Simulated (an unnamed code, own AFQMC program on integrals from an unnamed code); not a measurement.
# GaSiH₂ (quartet): AFQMC on the coupled-cluster ladder at scale of all distances = 2.022, cc-pVDZ, part 2 of 2

unnamed code, Gaussian basis, and an in-house AFQMC program on its integrals; all values are calculated; cc-pVDZ, frozen cores. The steps go on from the part before.

## Step 12: CCSD(T) on UHF

Contents of in.yaml:

```yaml
crystal:
  periodic: [false, false, false]
  atoms:
    - {symbol: Si, position_ang: [0.000000, 0.000000, 3.515083]}
    - {symbol: Ga, position_ang: [0.000000, 0.000000, -1.338127]}
    - {symbol: H, position_ang: [0.000000, -2.857395, -2.690948]}
    - {symbol: H, position_ang: [0.000000, 2.857395, -2.690948]}
basis:
  gaussian: {orbitals: cc-pVDZ}
magnetization: {spin_polarized: true, initial_magnetization: 3}
correlation: {method: ccsd_t, electrons: outside_noble_gas, hamiltonian_folder: ham}
```

On the command line:

```bash
> dft run in.yaml --threads 1 --pin off --events-out ev --progress --plain --max-ram 1382MiB
```

The program printed, cut to the lines that bear on the results:

```text
Functional definition: HF
  name "HF"
  cite "Fock, Z. Phys. 61, 126 (1930) doi:10.1007/BF01340294"
  parent pbe
[...]
595 factors; integrals over basis functions are off by at most 3.3e-4 eV
[...]
mean field -60220.17384474 eV, -2213.0505700942 hartree, gradient 1.4e-6 eV, S^2 4.533593; 59 other end points of the search recorded, 0 dependent functions left out
determinant -60220.17384474 eV, -2213.0505700942 hartree, with singles and doubles -60223.42182988 eV, -2213.1699313468 hartree
determinant -60220.16195822 eV, -2213.0501332727 hartree, with singles and doubles -60223.41168439 eV, -2213.1695585068 hartree
determinant -60220.12695956 eV, -2213.0488470957 hartree, with singles and doubles -60223.36463837 eV, -2213.1678295974 hartree
determinant -60220.06900680 eV, -2213.0467173710 hartree, with singles and doubles -60223.18070038 eV, -2213.1610700011 hartree
[...]
determinant -60219.98123574 eV, -2213.0434918440 hartree, with singles and doubles -60223.08887999 eV, -2213.1576956637 hartree
determinant -60219.91560161 eV, -2213.0410798342 hartree, with singles and doubles -60223.06818285 eV, -2213.1569350578 hartree
determinant -60219.91553562 eV, -2213.0410774093 hartree, with singles and doubles -60223.06545608 eV, -2213.1568348511 hartree
19 core orbitals not correlated: weight in the atoms' cores, before any rotation towards them, 1.000 or more for the frozen orbitals, at most 0.000 for the correlated occupied ones
reference -60220.17384474 eV, -2213.0505700942 hartree; 6, 3 occupied and 30, 33 virtual orbitals, 595 factors
second order -2.14363840 eV of doubles, -0.00000000 eV of singles
cycle   1  -3.32279876 eV  change    4.5e-6 eV  update   7.0e-6
[...]
cycle   5  -3.32275168 eV  change    4.5e-6 eV  update   1.6e-6
perturbative correction -0.09318704 eV, -0.0034245605 hartree
Total energy: -60223.58978345 eV, -2213.1761035266 hartree
```

Run time: 2.2 min. Hardware: 1 thread of Intel Xeon Platinum 8259CL at 2.50GHz (Skylake/Cascade Lake), shared host.

From the report: ⟨S²⟩ of the determinant 4.534 (pure quartet: 3.75); correlation -3.4159 eV; T1 0.061; largest double amplitude 0.19. The determinant of CCSD(T) (⟨S²⟩ 4.53) is far from a pure spin state, so its energy mixes those of several spin states; high orders of coupled cluster remove much of that, low ones don't.

This run also writes the integrals to the folder ham.

## Step 13: CCSDT(Q) on UHF

Changes to in.yaml since step 12:

```diff
@@ -10,2 +10,2 @@
 magnetization: {spin_polarized: true, initial_magnetization: 3}
-correlation: {method: ccsd_t, electrons: outside_noble_gas, hamiltonian_folder: ham}
+correlation: {method: ccsdt_q, electrons: outside_noble_gas}
```

The command is unchanged.

The program printed, cut to the lines that bear on the results:

```text
Functional definition: HF
  name "HF"
  cite "Fock, Z. Phys. 61, 126 (1930) doi:10.1007/BF01340294"
  parent pbe
[...]
1010 factors; integrals over basis functions are off by at most 1.7e-7 eV
[...]
mean field -60220.17386553 eV, -2213.0505708585 hartree, gradient 2.6e-6 eV, S^2 4.533594; 59 other end points of the search recorded, 0 dependent functions left out
determinant -60220.17386553 eV, -2213.0505708585 hartree, with singles and doubles -60223.42185491 eV, -2213.1699322663 hartree
determinant -60220.16197876 eV, -2213.0501340278 hartree, with singles and doubles -60223.41170913 eV, -2213.1695594161 hartree
determinant -60220.12698144 eV, -2213.0488478998 hartree, with singles and doubles -60223.36466450 eV, -2213.1678305577 hartree
determinant -60220.06911998 eV, -2213.0467215305 hartree, with singles and doubles -60223.18078880 eV, -2213.1610732505 hartree
[...]
determinant -60219.98125698 eV, -2213.0434926247 hartree, with singles and doubles -60223.08891334 eV, -2213.1576968895 hartree
determinant -60219.91562168 eV, -2213.0410805718 hartree, with singles and doubles -60223.06821794 eV, -2213.1569363475 hartree
determinant -60219.91555553 eV, -2213.0410781409 hartree, with singles and doubles -60223.06549087 eV, -2213.1568361295 hartree
19 core orbitals not correlated: weight in the atoms' cores, before any rotation towards them, 1.000 or more for the frozen orbitals, at most 0.000 for the correlated occupied ones
reference -60220.17386553 eV, -2213.0505708585 hartree; 6, 3 occupied and 30, 33 virtual orbitals, 1010 factors
second order -2.14365049 eV of doubles, -0.00000000 eV of singles
cycle   1  -2.77641295 eV  change   -6.3e-1 eV  update   8.8e-2
[...]
cycle  44  -3.49682066 eV  change   -1.1e-6 eV  update   7.6e-7
perturbative correction -0.00677739 eV, -0.0002490643 hartree
Total energy: -60223.67746358 eV, -2213.1793257117 hartree
```

Run time: 3.3 min. Hardware: 1 thread of Intel Xeon Platinum 8259CL at 2.50GHz (Skylake/Cascade Lake), shared host; peak memory 0.25 GiB.

From the report: ⟨S²⟩ of the determinant 4.534 (pure quartet: 3.75); correlation -3.5036 eV; T1 0.081; largest double amplitude 0.26. The determinant of CCSDT(Q) (⟨S²⟩ 4.53) is far from a pure spin state, so its energy mixes those of several spin states; high orders of coupled cluster remove much of that, low ones don't.

## Step 14: Phaseless AFQMC, CISD trial on UHF

It reads the integrals that the CCSD(T) run on this determinant wrote.

On the command line:

```bash
> afqmc ham --method phaseless --trial cisd --walkers 60 --populations 1 --least-time 40 --time-step 0.005 --steps-per-block 50 --equilibration-blocks 40 --max-blocks 300 --target-error 0.00072 --factor-cut 1e-05 --start spin_pure --seed 5810 --release-times 0.24,0.51,0.99,1.62,2.4 --release-step 0.03 --release-every 4 --taylor-order 6
```

The program printed:

```text
orbitals 36  electrons 6 3  factors 216 of 595
reference energy -2213.05057009 Eh
CCSD correlation -0.12210864 Eh in 21 cycles, weight of the determinant in the CISD state 0.7455
energy of the start -2213.151428 Eh
 block  time / (1/Eh)  mean weight  energy / Eh
     1     0.250  0.9993  -2213.156525
     2     0.500  0.9992  -2213.161191
     3     0.750  0.9994  -2213.163835
     4     1.000  0.9992  -2213.167991
     5     1.250  0.9996  -2213.169101
     6     1.500  0.9995  -2213.169703
     7     1.750  1.0003  -2213.173153
     8     2.000  0.9990  -2213.174902
     9     2.250  1.0015  -2213.174327
    10     2.500  1.0012  -2213.172653
    11     2.750  1.0015  -2213.171725
    16     4.000  1.0006  -2213.174488
    21     5.250  1.0007  -2213.177436
    26     6.500  1.0001  -2213.181234
    31     7.750  1.0003  -2213.184952
    36     9.000  1.0009  -2213.180208
    41    10.250  1.0003  -2213.180328
    46    11.500  0.9995  -2213.177080
    51    12.750  1.0002  -2213.175639
    56    14.000  0.9986  -2213.174559
    61    15.250  1.0013  -2213.177388
    66    16.500  1.0031  -2213.180625
    71    17.750  1.0014  -2213.181892
    76    19.000  0.9995  -2213.174539
    81    20.250  0.9982  -2213.176364
    86    21.500  0.9993  -2213.174264
    91    22.750  1.0013  -2213.170836
    96    24.000  1.0012  -2213.176721
   101    25.250  1.0019  -2213.179841
   106    26.500  0.9989  -2213.176325
   111    27.750  1.0011  -2213.180724
   116    29.000  1.0010  -2213.176139
   121    30.250  1.0005  -2213.171666
   126    31.500  1.0022  -2213.179290
   131    32.750  1.0009  -2213.175632
   136    34.000  0.9996  -2213.180533
   141    35.250  1.0007  -2213.175063
   146    36.500  1.0007  -2213.172904
   151    37.750  1.0012  -2213.173001
   156    39.000  0.9992  -2213.176805
   161    40.250  0.9984  -2213.175486
   166    41.500  0.9985  -2213.172572
   171    42.750  1.0001  -2213.171863
   176    44.000  1.0016  -2213.170156
   181    45.250  0.9995  -2213.175281
   186    46.500  0.9994  -2213.174408
   191    47.750  1.0005  -2213.174519
   196    49.000  0.9997  -2213.176184
blocks merged  error / Eh  count
     1  0.000249  160
     2  0.000330  80
     4  0.000413  40
     8  0.000536  20
    16  0.000626  10
released: time / (1/Eh)  energy / Eh  error  mean overlap
  0.24  -2213.177275  0.000608  1.0031
  0.51  -2213.177667  0.000464  1.0064
  0.99  -2213.177758  0.000707  1.0229
  1.62  -2213.177944  0.000751  1.0358
  2.40  -2213.178672  0.001057  1.0295
energy -2213.176281 +/- 0.000536 Eh
```

Energy -60223.5946 ± 0.0146 eV. The run doesn't count as converged. Caveats: constraint bias not in the error; error not settled; halves of the run differ.

## Step 15: Phaseless AFQMC, single-determinant trial on UHF

It reads the integrals that the CCSD(T) run on this determinant wrote.

On the command line:

```bash
> afqmc ham --method phaseless --trial hf --walkers 120 --populations 1 --least-time 40 --time-step 0.005 --steps-per-block 20 --equilibration-blocks 160 --max-blocks 600 --target-error 0.00216 --factor-cut 1e-05 --start spin_pure --seed 1892 --taylor-order 6
```

The program printed:

```text
orbitals 36  electrons 6 3  factors 216 of 595
reference energy -2213.05057009 Eh
CCSD correlation -0.12210864 Eh in 21 cycles, weight of the determinant in the CISD state 0.7455
energy of the start -2213.056508 Eh
 block  time / (1/Eh)  mean weight  energy / Eh
     1     0.100  0.9998  -2213.069259
     2     0.200  1.0008  -2213.078779
     3     0.300  1.0000  -2213.088532
     4     0.400  1.0006  -2213.096982
     5     0.500  1.0018  -2213.103130
     6     0.600  1.0006  -2213.109695
     7     0.700  0.9997  -2213.115695
     8     0.800  1.0012  -2213.120431
     9     0.900  1.0000  -2213.123966
    10     1.000  1.0004  -2213.130412
    15     1.500  1.0010  -2213.143997
    29     2.900  0.9996  -2213.153747
    43     4.300  1.0008  -2213.172359
    57     5.700  0.9999  -2213.168769
    71     7.100  0.9997  -2213.174763
    85     8.500  0.9998  -2213.163576
    99     9.900  0.9987  -2213.169503
   113    11.300  1.0004  -2213.189511
   127    12.700  1.0000  -2213.164330
   141    14.100  1.0005  -2213.175301
   155    15.500  0.9997  -2213.167443
   169    16.900  1.0013  -2213.195217
   183    18.300  1.0015  -2213.166103
   197    19.700  1.0009  -2213.173767
   211    21.100  0.9991  -2213.198899
   225    22.500  0.9998  -2213.176209
   239    23.900  1.0005  -2213.192756
   253    25.300  0.9999  -2213.167148
   267    26.700  1.0007  -2213.173415
   281    28.100  1.0007  -2213.171660
   295    29.500  0.9960  -2213.160583
   309    30.900  1.0000  -2213.165423
   323    32.300  0.9994  -2213.172804
   337    33.700  1.0024  -2213.173703
   351    35.100  1.0006  -2213.156259
   365    36.500  1.0003  -2213.172668
   379    37.900  1.0000  -2213.160525
   393    39.300  0.9979  -2213.168500
   407    40.700  1.0011  -2213.166650
   421    42.100  0.9996  -2213.166553
   435    43.500  0.9994  -2213.164381
   449    44.900  1.0017  -2213.180779
   463    46.300  0.9995  -2213.170398
   477    47.700  1.0001  -2213.167767
   491    49.100  1.0008  -2213.167577
   505    50.500  1.0004  -2213.165793
   519    51.900  0.9981  -2213.167774
   533    53.300  1.0014  -2213.166134
   547    54.700  0.9994  -2213.162402
blocks merged  error / Eh  count
     1  0.000449  400
     2  0.000613  200
     4  0.000829  100
     8  0.001053  50
    16  0.001296  25
    32  0.001455  12
energy -2213.171950 +/- 0.001296 Eh
```

Energy -60223.4767 ± 0.0353 eV. Caveats: constraint bias not in the error.

## Step 16: AFQMC on the ladder

On the ROHF determinant, counted from CCSDT(Q) (a yardstick, not exact):

```tsv
level	energy (eV)	from CCSDT(Q) (kJ/mol)	statistical error (kJ/mol)
HF	-60218.1226	+536.3	
MP2	-60221.8032	+181.2	
CCSD	-60223.4290	+24.3	
CCSD(T)	-60223.6179	+6.1	
CCSDT(Q)	-60223.6812	0.0	
Phaseless AFQMC, CISD trial, step 0.005, 60 walkers	-60223.4875	+18.7	1.7
```

On the UHF determinant, counted from CCSDT(Q) (a yardstick, not exact):

```tsv
level	energy (eV)	from CCSDT(Q) (kJ/mol)	statistical error (kJ/mol)
HF	-60220.1738	+338.0	
MP2	-60222.3175	+131.2	
CCSD	-60223.4966	+17.5	
CCSD(T)	-60223.5898	+8.5	
CCSDT(Q)	-60223.6775	0.0	
Phaseless AFQMC, single-determinant trial, step 0.005, 120 walkers	-60223.4767	+19.4	3.4
```

The functionals' totals stand on their own zeros and serve differences with other points: PBE -60266.176 eV; r2SCAN -60276.914 eV; PBE0 -60267.793 eV; B3LYP -60280.424 eV; wB97M-V -60274.232 eV; B2PLYP -60263.361 eV.

## Step 17: Outcome

What follows sums up all 2 parts.

| quantity | value |
| --- | --- |
| CCSD(T) on ROHF from CCSDT(Q) | +6.1 kJ/mol |
| Phaseless AFQMC, CISD trial on ROHF from CCSDT(Q) | +18.7 ± 1.7 kJ/mol |
| CCSD(T) on UHF from CCSDT(Q) | +8.5 kJ/mol |
| Phaseless AFQMC, single-determinant trial on UHF from CCSDT(Q) | +19.4 ± 3.4 kJ/mol |

**Reading.** On ROHF the phaseless walk with the CISD trial lies +18.7 kJ/mol from CCSDT(Q), 11 times its error bar. Error bars are statistical and leave out the constraint, the time step and what remains of the start.
